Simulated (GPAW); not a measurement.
Input of a GPAW 26.7.0 run:

File run.py:

```python
from ase import Atoms
from ase.eos import EquationOfState
from ase.io import Trajectory
from ase.units import GPa
from gpaw import GPAW, PW

atoms = Atoms(['As', 'As', 'Ti', 'Ti', 'Ti', 'Ti', 'Ti', 'Ti'],
              cell=[[5.021765, 0.0, 0.0],
                    [0.0, 5.021765, 0.0],
                    [0.0, 0.0, 5.021765]],
              scaled_positions=[[0.0, 0.0, 0.0],
                                [0.5, 0.5, 0.5],
                                [0.0, 0.5, 0.75],
                                [0.0, 0.5, 0.25],
                                [0.75, 0.0, 0.5],
                                [0.25, 0.0, 0.5],
                                [0.5, 0.75, 0.0],
                                [0.5, 0.25, 0.0]],
              pbc=True)

traj = Trajectory('eos.traj', 'w')
volumes, energies = [], []
for x in [0.94, 0.96, 0.98, 1.0, 1.02, 1.04, 1.06]:
    a = atoms.copy()
    a.set_cell(atoms.cell * x**(1 / 3), scale_atoms=True)
    calc = GPAW(mode=PW(600),
                xc='LDA',
                kpts={'size': (5, 5, 5), 'gamma': True},
                occupations={'name': 'fermi-dirac', 'width': 0.05},
                nbands=73,
                convergence={'density': 1e-05, 'energy': 1e-05},
                maxiter=150,
                txt=f'eos-{x:.2f}.txt')
    a.calc = calc
    energies.append(a.get_potential_energy(force_consistent=True))
    volumes.append(a.get_volume())
    p = -a.get_stress()[:3].mean() / GPa
    calc.write(f'eos-{x:.2f}.gpw')
    traj.write(a)
    print(f'{x:.2f} {volumes[-1]:10.4f} A^3 {energies[-1]:14.6f} eV {p:9.3f} GPa', flush=True)

v0, e0, B = EquationOfState(volumes, energies, eos='birchmurnaghan').fit()
print(f'V0 = {v0:.4f} A^3, E0 = {e0:.6f} eV, B0 = {B / GPa:.2f} GPa')
```

Potentials or basis: the program's PAW data sets (release 1.2.1) made for this functional, pw.

Command:

```console
$ OMP_NUM_THREADS=1 python run.py
```

Predict the equilibrium volume.

14.80 Å³/atom (rough: see the caveat).

What does it give for the bulk modulus?

149 GPa (rough).

Energy against volume, from the lowest point:
| volume (Å³/atom) | energy (meV/atom) |
| --- | --- |
| 14.880 | 0.00 |
| 15.197 | 4.62 |
| 15.513 | 14.63 |
| 15.830 | 29.61 |
| 16.147 | 48.87 |
| 16.463 | 72.10 |
| 16.780 | 98.74 |

Caveat: the minimum lies near or beyond the end of the volumes run.

The LDA equation of state behind this (8 atoms in its input) took 8.7 min of wall time on one thread of Arm Neoverse V2. The host was shared with other jobs, which can slow a run.
